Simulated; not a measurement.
# BH₃Br (doublet): B2PLYP, PBE-QIDH, RPA-PBE over a scan of the distance Br1–H2 along a hydrogen transfer, cc-pVDZ, part 2 of 3

Gaussian basis; cc-pVDZ, all electrons in the functionals, frozen cores in the correlation of double hybrids and RPA. The steps go on from the part before.

### 11 PBE-QIDH, 1.321 Å

in.yaml

```yaml
crystal:
  periodic: [false, false, false]
  atoms:
    - {symbol: Br, position_ang: [-0.426083, 0.000000, 0.000000]}
    - {symbol: H, position_ang: [0.894917, 0.000000, 0.000000]}
    - {symbol: B, position_ang: [2.503917, 0.000000, 0.000000]}
    - {symbol: H, position_ang: [3.012991, 0.000000, 1.077008]}
    - {symbol: H, position_ang: [3.012991, 0.000000, -1.077008]}
basis:
  gaussian: {orbitals: cc-pVDZ}
magnetization: {spin_polarized: true, initial_magnetization: 1}
hamiltonian: {xc: {name: PBE-QIDH}}
correlation: {electrons: outside_noble_gas}
```

On the command line:

```
$ dft run in.yaml --threads 1 --pin off --events-out ev --progress --plain --max-ram 2393MiB
```

Standard output, cut to the lines that bear on the results:

```text
Functional definition: PBE-QIDH
  name "PBE-QIDH"
  cite "Brémond, Sancho-García, Pérez-Jiménez & Adamo, J. Chem. Phys. 141, 031101 (2014) doi:10.1063/1.4890314"
  cite "Perdew, Burke & Ernzerhof, Phys. Rev. Lett. 77, 3865 (1996) doi:10.1103/PhysRevLett.77.3865"
[...]
577 factors; integrals over basis functions are off by at most 1.3e-3 eV
[...]
mean field -70745.49423161 eV, -2599.8489599934 hartree, gradient 5.3e-6 eV, S^2 0.757682; 2 other end points of the search recorded, 0 dependent functions left out
15 core orbitals not correlated: weight in the atoms' cores, before any rotation towards them, 1.000 or more for the frozen orbitals, at most 0.000 for the correlated occupied ones
reference -70745.49424001 eV, -2599.8489603022 hartree; 7, 6 occupied and 34, 35 virtual orbitals, 577 factors
second order -6.24622203 eV of doubles, -0.00000000 eV of singles
Total energy: -70747.57631403 eV, -2599.9254751109 hartree
```

Run time: 1.6 s. Hardware: 1 thread of Intel Xeon 6975P-C, shared host.

From the report: ⟨S²⟩ of the determinant 0.758 (pure doublet: 0.75).

### 12 PBE-QIDH, 1.421 Å

in.yaml

```yaml
crystal:
  periodic: [false, false, false]
  atoms:
    - {symbol: Br, position_ang: [-0.427154, 0.000000, 0.000000]}
    - {symbol: H, position_ang: [0.993446, 0.000000, 0.000000]}
    - {symbol: B, position_ang: [2.502846, 0.000000, 0.000000]}
    - {symbol: H, position_ang: [3.011920, 0.000000, 1.077008]}
    - {symbol: H, position_ang: [3.011920, 0.000000, -1.077008]}
basis:
  gaussian: {orbitals: cc-pVDZ}
magnetization: {spin_polarized: true, initial_magnetization: 1}
hamiltonian: {xc: {name: PBE-QIDH}}
correlation: {electrons: outside_noble_gas}
```

Launched as before.

Standard output, cut to the lines that bear on the results:

```text
Functional definition: PBE-QIDH
  name "PBE-QIDH"
  cite "Brémond, Sancho-García, Pérez-Jiménez & Adamo, J. Chem. Phys. 141, 031101 (2014) doi:10.1063/1.4890314"
  cite "Perdew, Burke & Ernzerhof, Phys. Rev. Lett. 77, 3865 (1996) doi:10.1103/PhysRevLett.77.3865"
[...]
578 factors; integrals over basis functions are off by at most 1.1e-3 eV
[...]
mean field -70745.88138347 eV, -2599.8631875618 hartree, gradient 8.6e-6 eV, S^2 0.761203; 2 other end points of the search recorded, 0 dependent functions left out
15 core orbitals not correlated: weight in the atoms' cores, before any rotation towards them, 1.000 or more for the frozen orbitals, at most 0.000 for the correlated occupied ones
reference -70745.88139183 eV, -2599.8631878690 hartree; 7, 6 occupied and 34, 35 virtual orbitals, 578 factors
second order -6.29432502 eV of doubles, -0.00000000 eV of singles
Total energy: -70747.97950017 eV, -2599.9402919283 hartree
```

Wall time 1.6 s (1 thread of Intel Xeon 6975P-C, shared host).

From the report: ⟨S²⟩ of the determinant 0.761 (pure doublet: 0.75).

### 13 PBE-QIDH, 1.469 Å

in.yaml

```yaml
crystal:
  periodic: [false, false, false]
  atoms:
    - {symbol: Br, position_ang: [-0.427674, 0.000000, 0.000000]}
    - {symbol: H, position_ang: [1.041326, 0.000000, 0.000000]}
    - {symbol: B, position_ang: [2.502326, 0.000000, 0.000000]}
    - {symbol: H, position_ang: [3.011399, 0.000000, 1.077008]}
    - {symbol: H, position_ang: [3.011399, 0.000000, -1.077008]}
basis:
  gaussian: {orbitals: cc-pVDZ}
magnetization: {spin_polarized: true, initial_magnetization: 1}
hamiltonian: {xc: {name: PBE-QIDH}}
correlation: {electrons: outside_noble_gas}
```

Launched as before.

Standard output, cut to the lines that bear on the results:

```text
Functional definition: PBE-QIDH
  name "PBE-QIDH"
  cite "Brémond, Sancho-García, Pérez-Jiménez & Adamo, J. Chem. Phys. 141, 031101 (2014) doi:10.1063/1.4890314"
  cite "Perdew, Burke & Ernzerhof, Phys. Rev. Lett. 77, 3865 (1996) doi:10.1103/PhysRevLett.77.3865"
[...]
576 factors; integrals over basis functions are off by at most 1.3e-3 eV
[...]
mean field -70746.01101653 eV, -2599.8679514889 hartree, gradient 4.8e-6 eV, S^2 0.762638; 0 other end points of the search recorded, 0 dependent functions left out
15 core orbitals not correlated: weight in the atoms' cores, before any rotation towards them, 1.000 or more for the frozen orbitals, at most 0.000 for the correlated occupied ones
reference -70746.01102486 eV, -2599.8679517951 hartree; 7, 6 occupied and 34, 35 virtual orbitals, 576 factors
second order -6.30348187 eV of doubles, -0.00000000 eV of singles
Total energy: -70748.11218549 eV, -2599.9451680238 hartree
```

Run time: 1.5 s. Hardware: 1 thread of Intel Xeon 6975P-C, shared host.

From the report: ⟨S²⟩ of the determinant 0.763 (pure doublet: 0.75).

From 1.421 Å: -0.133 eV.

### 14 PBE-QIDH, 1.518 Å

in.yaml

```yaml
crystal:
  periodic: [false, false, false]
  atoms:
    - {symbol: Br, position_ang: [-0.428201, 0.000000, 0.000000]}
    - {symbol: H, position_ang: [1.089799, 0.000000, 0.000000]}
    - {symbol: B, position_ang: [2.501799, 0.000000, 0.000000]}
    - {symbol: H, position_ang: [3.010872, 0.000000, 1.077008]}
    - {symbol: H, position_ang: [3.010872, 0.000000, -1.077008]}
basis:
  gaussian: {orbitals: cc-pVDZ}
magnetization: {spin_polarized: true, initial_magnetization: 1}
hamiltonian: {xc: {name: PBE-QIDH}}
correlation: {electrons: outside_noble_gas}
```

Launched as before.

Standard output, cut to the lines that bear on the results:

```text
Functional definition: PBE-QIDH
  name "PBE-QIDH"
  cite "Brémond, Sancho-García, Pérez-Jiménez & Adamo, J. Chem. Phys. 141, 031101 (2014) doi:10.1063/1.4890314"
  cite "Perdew, Burke & Ernzerhof, Phys. Rev. Lett. 77, 3865 (1996) doi:10.1103/PhysRevLett.77.3865"
[...]
576 factors; integrals over basis functions are off by at most 1.2e-3 eV
[...]
mean field -70746.12138108 eV, -2599.8720073112 hartree, gradient 3.0e-6 eV, S^2 0.763474; 0 other end points of the search recorded, 0 dependent functions left out
15 core orbitals not correlated: weight in the atoms' cores, before any rotation towards them, 1.000 or more for the frozen orbitals, at most 0.000 for the correlated occupied ones
reference -70746.12138938 eV, -2599.8720076164 hartree; 7, 6 occupied and 34, 35 virtual orbitals, 576 factors
second order -6.30114530 eV of doubles, -0.00000000 eV of singles
Total energy: -70748.22177115 eV, -2599.9491952226 hartree
```

It took 1.4 s on 1 thread of Intel Xeon 6975P-C, shared host.

From the report: ⟨S²⟩ of the determinant 0.763 (pure doublet: 0.75).

From 1.421 Å: -0.242 eV.

### 15 PBE-QIDH, 1.566 Å

in.yaml

```yaml
crystal:
  periodic: [false, false, false]
  atoms:
    - {symbol: Br, position_ang: [-0.428717, 0.000000, 0.000000]}
    - {symbol: H, position_ang: [1.137283, 0.000000, 0.000000]}
    - {symbol: B, position_ang: [2.501283, 0.000000, 0.000000]}
    - {symbol: H, position_ang: [3.010356, 0.000000, 1.077008]}
    - {symbol: H, position_ang: [3.010356, 0.000000, -1.077008]}
basis:
  gaussian: {orbitals: cc-pVDZ}
magnetization: {spin_polarized: true, initial_magnetization: 1}
hamiltonian: {xc: {name: PBE-QIDH}}
correlation: {electrons: outside_noble_gas}
```

Launched as before.

Standard output, cut to the lines that bear on the results:

```text
Functional definition: PBE-QIDH
  name "PBE-QIDH"
  cite "Brémond, Sancho-García, Pérez-Jiménez & Adamo, J. Chem. Phys. 141, 031101 (2014) doi:10.1063/1.4890314"
  cite "Perdew, Burke & Ernzerhof, Phys. Rev. Lett. 77, 3865 (1996) doi:10.1103/PhysRevLett.77.3865"
[...]
576 factors; integrals over basis functions are off by at most 1.3e-3 eV
[...]
mean field -70746.21454615 eV, -2599.8754310645 hartree, gradient 3.4e-6 eV, S^2 0.763519; 0 other end points of the search recorded, 0 dependent functions left out
15 core orbitals not correlated: weight in the atoms' cores, before any rotation towards them, 1.000 or more for the frozen orbitals, at most 0.000 for the correlated occupied ones
reference -70746.21455443 eV, -2599.8754313686 hartree; 7, 6 occupied and 34, 35 virtual orbitals, 576 factors
second order -6.28713628 eV of doubles, -0.00000000 eV of singles
Total energy: -70748.31026652 eV, -2599.9524473675 hartree
```

Wall time 1.5 s (1 thread of Intel Xeon 6975P-C, shared host).

From the report: ⟨S²⟩ of the determinant 0.764 (pure doublet: 0.75).

From 1.421 Å: -0.331 eV.

### 16 PBE-QIDH, 1.615 Å

in.yaml

```yaml
crystal:
  periodic: [false, false, false]
  atoms:
    - {symbol: Br, position_ang: [-0.429244, 0.000000, 0.000000]}
    - {symbol: H, position_ang: [1.185756, 0.000000, 0.000000]}
    - {symbol: B, position_ang: [2.500756, 0.000000, 0.000000]}
    - {symbol: H, position_ang: [3.009829, 0.000000, 1.077008]}
    - {symbol: H, position_ang: [3.009829, 0.000000, -1.077008]}
basis:
  gaussian: {orbitals: cc-pVDZ}
magnetization: {spin_polarized: true, initial_magnetization: 1}
hamiltonian: {xc: {name: PBE-QIDH}}
correlation: {electrons: outside_noble_gas}
```

Same command.

Standard output, cut to the lines that bear on the results:

```text
Functional definition: PBE-QIDH
  name "PBE-QIDH"
  cite "Brémond, Sancho-García, Pérez-Jiménez & Adamo, J. Chem. Phys. 141, 031101 (2014) doi:10.1063/1.4890314"
  cite "Perdew, Burke & Ernzerhof, Phys. Rev. Lett. 77, 3865 (1996) doi:10.1103/PhysRevLett.77.3865"
[...]
576 factors; integrals over basis functions are off by at most 1.5e-3 eV
[...]
mean field -70746.29422640 eV, -2599.8783592598 hartree, gradient 3.4e-6 eV, S^2 0.762823; 0 other end points of the search recorded, 0 dependent functions left out
15 core orbitals not correlated: weight in the atoms' cores, before any rotation towards them, 1.000 or more for the frozen orbitals, at most 0.000 for the correlated occupied ones
reference -70746.29423465 eV, -2599.8783595630 hartree; 7, 6 occupied and 34, 35 virtual orbitals, 576 factors
second order -6.26150925 eV of doubles, -0.00000000 eV of singles
Total energy: -70748.38140440 eV, -2599.9550616366 hartree
```

It took 1.4 s on 1 thread of Intel Xeon 6975P-C, shared host.

From the report: ⟨S²⟩ of the determinant 0.763 (pure doublet: 0.75).

From 1.421 Å: -0.402 eV.

### 17 PBE-QIDH, 1.663 Å

in.yaml

```yaml
crystal:
  periodic: [false, false, false]
  atoms:
    - {symbol: Br, position_ang: [-0.429760, 0.000000, 0.000000]}
    - {symbol: H, position_ang: [1.233240, 0.000000, 0.000000]}
    - {symbol: B, position_ang: [2.500240, 0.000000, 0.000000]}
    - {symbol: H, position_ang: [3.009313, 0.000000, 1.077008]}
    - {symbol: H, position_ang: [3.009313, 0.000000, -1.077008]}
basis:
  gaussian: {orbitals: cc-pVDZ}
magnetization: {spin_polarized: true, initial_magnetization: 1}
hamiltonian: {xc: {name: PBE-QIDH}}
correlation: {electrons: outside_noble_gas}
```

The command is unchanged.

Standard output, cut to the lines that bear on the results:

```text
Functional definition: PBE-QIDH
  name "PBE-QIDH"
  cite "Brémond, Sancho-García, Pérez-Jiménez & Adamo, J. Chem. Phys. 141, 031101 (2014) doi:10.1063/1.4890314"
  cite "Perdew, Burke & Ernzerhof, Phys. Rev. Lett. 77, 3865 (1996) doi:10.1103/PhysRevLett.77.3865"
[...]
576 factors; integrals over basis functions are off by at most 1.6e-3 eV
[...]
mean field -70746.35209731 eV, -2599.8804859764 hartree, gradient 2.8e-6 eV, S^2 0.761640; 0 other end points of the search recorded, 0 dependent functions left out
15 core orbitals not correlated: weight in the atoms' cores, before any rotation towards them, 1.000 or more for the frozen orbitals, at most 0.000 for the correlated occupied ones
reference -70746.35210554 eV, -2599.8804862790 hartree; 7, 6 occupied and 34, 35 virtual orbitals, 576 factors
second order -6.22688235 eV of doubles, -0.00000000 eV of singles
Total energy: -70748.42773299 eV, -2599.9567641808 hartree
```

It took 1.6 s on 1 thread of Intel Xeon 6975P-C, shared host.

From the report: ⟨S²⟩ of the determinant 0.762 (pure doublet: 0.75).

From 1.421 Å: -0.448 eV.

### 18 PBE-QIDH, 1.712 Å

in.yaml

```yaml
crystal:
  periodic: [false, false, false]
  atoms:
    - {symbol: Br, position_ang: [-0.430287, 0.000000, 0.000000]}
    - {symbol: H, position_ang: [1.281713, 0.000000, 0.000000]}
    - {symbol: B, position_ang: [2.499713, 0.000000, 0.000000]}
    - {symbol: H, position_ang: [3.008786, 0.000000, 1.077008]}
    - {symbol: H, position_ang: [3.008786, 0.000000, -1.077008]}
basis:
  gaussian: {orbitals: cc-pVDZ}
magnetization: {spin_polarized: true, initial_magnetization: 1}
hamiltonian: {xc: {name: PBE-QIDH}}
correlation: {electrons: outside_noble_gas}
```

Same command.

Standard output, cut to the lines that bear on the results:

```text
Functional definition: PBE-QIDH
  name "PBE-QIDH"
  cite "Brémond, Sancho-García, Pérez-Jiménez & Adamo, J. Chem. Phys. 141, 031101 (2014) doi:10.1063/1.4890314"
  cite "Perdew, Burke & Ernzerhof, Phys. Rev. Lett. 77, 3865 (1996) doi:10.1103/PhysRevLett.77.3865"
[...]
576 factors; integrals over basis functions are off by at most 1.6e-3 eV
[...]
mean field -70746.38107710 eV, -2599.8815509638 hartree, gradient 3.2e-6 eV, S^2 0.760219; 0 other end points of the search recorded, 0 dependent functions left out
15 core orbitals not correlated: weight in the atoms' cores, before any rotation towards them, 1.000 or more for the frozen orbitals, at most 0.000 for the correlated occupied ones
reference -70746.38108532 eV, -2599.8815512660 hartree; 7, 6 occupied and 34, 35 virtual orbitals, 576 factors
second order -6.18416898 eV of doubles, -0.00000000 eV of singles
Total energy: -70748.44247498 eV, -2599.9573059388 hartree
```

Wall time 1.4 s (1 thread of Intel Xeon 6975P-C, shared host).

From the report: ⟨S²⟩ of the determinant 0.760 (pure doublet: 0.75).

From 1.421 Å: -0.463 eV.

### 19 PBE-QIDH, 1.760 Å

in.yaml

```yaml
crystal:
  periodic: [false, false, false]
  atoms:
    - {symbol: Br, position_ang: [-0.430803, 0.000000, 0.000000]}
    - {symbol: H, position_ang: [1.329197, 0.000000, 0.000000]}
    - {symbol: B, position_ang: [2.499197, 0.000000, 0.000000]}
    - {symbol: H, position_ang: [3.008270, 0.000000, 1.077008]}
    - {symbol: H, position_ang: [3.008270, 0.000000, -1.077008]}
basis:
  gaussian: {orbitals: cc-pVDZ}
magnetization: {spin_polarized: true, initial_magnetization: 1}
hamiltonian: {xc: {name: PBE-QIDH}}
correlation: {electrons: outside_noble_gas}
```

Same command.

Standard output, cut to the lines that bear on the results:

```text
Functional definition: PBE-QIDH
  name "PBE-QIDH"
  cite "Brémond, Sancho-García, Pérez-Jiménez & Adamo, J. Chem. Phys. 141, 031101 (2014) doi:10.1063/1.4890314"
  cite "Perdew, Burke & Ernzerhof, Phys. Rev. Lett. 77, 3865 (1996) doi:10.1103/PhysRevLett.77.3865"
[...]
576 factors; integrals over basis functions are off by at most 1.6e-3 eV
[...]
mean field -70746.36716878 eV, -2599.8810398426 hartree, gradient 2.9e-6 eV, S^2 0.758855; 2 other end points of the search recorded, 0 dependent functions left out
15 core orbitals not correlated: weight in the atoms' cores, before any rotation towards them, 1.000 or more for the frozen orbitals, at most 0.000 for the correlated occupied ones
reference -70746.36717700 eV, -2599.8810401447 hartree; 7, 6 occupied and 34, 35 virtual orbitals, 576 factors
second order -6.13775231 eV of doubles, -0.00000000 eV of singles
Total energy: -70748.41309443 eV, -2599.9562262237 hartree
```

Run time: 1.6 s. Hardware: 1 thread of Intel Xeon 6975P-C, shared host.

From the report: ⟨S²⟩ of the determinant 0.759 (pure doublet: 0.75).

From 1.421 Å: -0.434 eV.

### 20 RPA-PBE, 1.321 Å

in.yaml

```yaml
crystal:
  periodic: [false, false, false]
  atoms:
    - {symbol: Br, position_ang: [-0.426083, 0.000000, 0.000000]}
    - {symbol: H, position_ang: [0.894917, 0.000000, 0.000000]}
    - {symbol: B, position_ang: [2.503917, 0.000000, 0.000000]}
    - {symbol: H, position_ang: [3.012991, 0.000000, 1.077008]}
    - {symbol: H, position_ang: [3.012991, 0.000000, -1.077008]}
basis:
  gaussian: {orbitals: cc-pVDZ}
magnetization: {spin_polarized: true, initial_magnetization: 1}
hamiltonian: {xc: {name: PBE}}
correlation: {method: rpa, electrons: outside_noble_gas}
```

Same command.

Standard output, cut to the lines that bear on the results:

```text
Functional definition: PBE
  name "PBE"
  cite "Perdew, Burke & Ernzerhof, Phys. Rev. Lett. 77, 3865 (1996) doi:10.1103/PhysRevLett.77.3865"
  parent pbe
[...]
577 factors; integrals over basis functions are off by at most 1.3e-3 eV
[...]
mean field -70755.13064787 eV, -2600.2030917590 hartree, gradient 5.0e-6 eV, S^2 0.752485; 6 other end points of the search recorded, 0 dependent functions left out
15 core orbitals not correlated: weight in the atoms' cores, before any rotation towards them, 1.000 or more for the frozen orbitals, at most 0.000 for the correlated occupied ones
reference -70713.56755523 eV, -2598.6756762769 hartree; 7, 6 occupied and 34, 35 virtual orbitals, 577 factors
Total energy: -70723.88798370 eV, -2599.0549450281 hartree
```

Run time: 2.4 s. Hardware: 1 thread of Intel Xeon 6975P-C, shared host.

From the report: ⟨S²⟩ of the determinant 0.752 (pure doublet: 0.75).

### 21 RPA-PBE, 1.421 Å

in.yaml

```yaml
crystal:
  periodic: [false, false, false]
  atoms:
    - {symbol: Br, position_ang: [-0.427154, 0.000000, 0.000000]}
    - {symbol: H, position_ang: [0.993446, 0.000000, 0.000000]}
    - {symbol: B, position_ang: [2.502846, 0.000000, 0.000000]}
    - {symbol: H, position_ang: [3.011920, 0.000000, 1.077008]}
    - {symbol: H, position_ang: [3.011920, 0.000000, -1.077008]}
basis:
  gaussian: {orbitals: cc-pVDZ}
magnetization: {spin_polarized: true, initial_magnetization: 1}
hamiltonian: {xc: {name: PBE}}
correlation: {method: rpa, electrons: outside_noble_gas}
```

Same command.

Standard output, cut to the lines that bear on the results:

```text
Functional definition: PBE
  name "PBE"
  cite "Perdew, Burke & Ernzerhof, Phys. Rev. Lett. 77, 3865 (1996) doi:10.1103/PhysRevLett.77.3865"
  parent pbe
[...]
578 factors; integrals over basis functions are off by at most 1.1e-3 eV
[...]
mean field -70755.59737178 eV, -2600.2202435465 hartree, gradient 6.4e-6 eV, S^2 0.752514; 6 other end points of the search recorded, 0 dependent functions left out
15 core orbitals not correlated: weight in the atoms' cores, before any rotation towards them, 1.000 or more for the frozen orbitals, at most 0.000 for the correlated occupied ones
reference -70713.89646097 eV, -2598.6877633402 hartree; 7, 6 occupied and 34, 35 virtual orbitals, 578 factors
Total energy: -70724.30847886 eV, -2599.0703979400 hartree
```

It took 2.7 s on 1 thread of Intel Xeon 6975P-C, shared host.

From the report: ⟨S²⟩ of the determinant 0.753 (pure doublet: 0.75).

(Continued in part 3 of 3.)
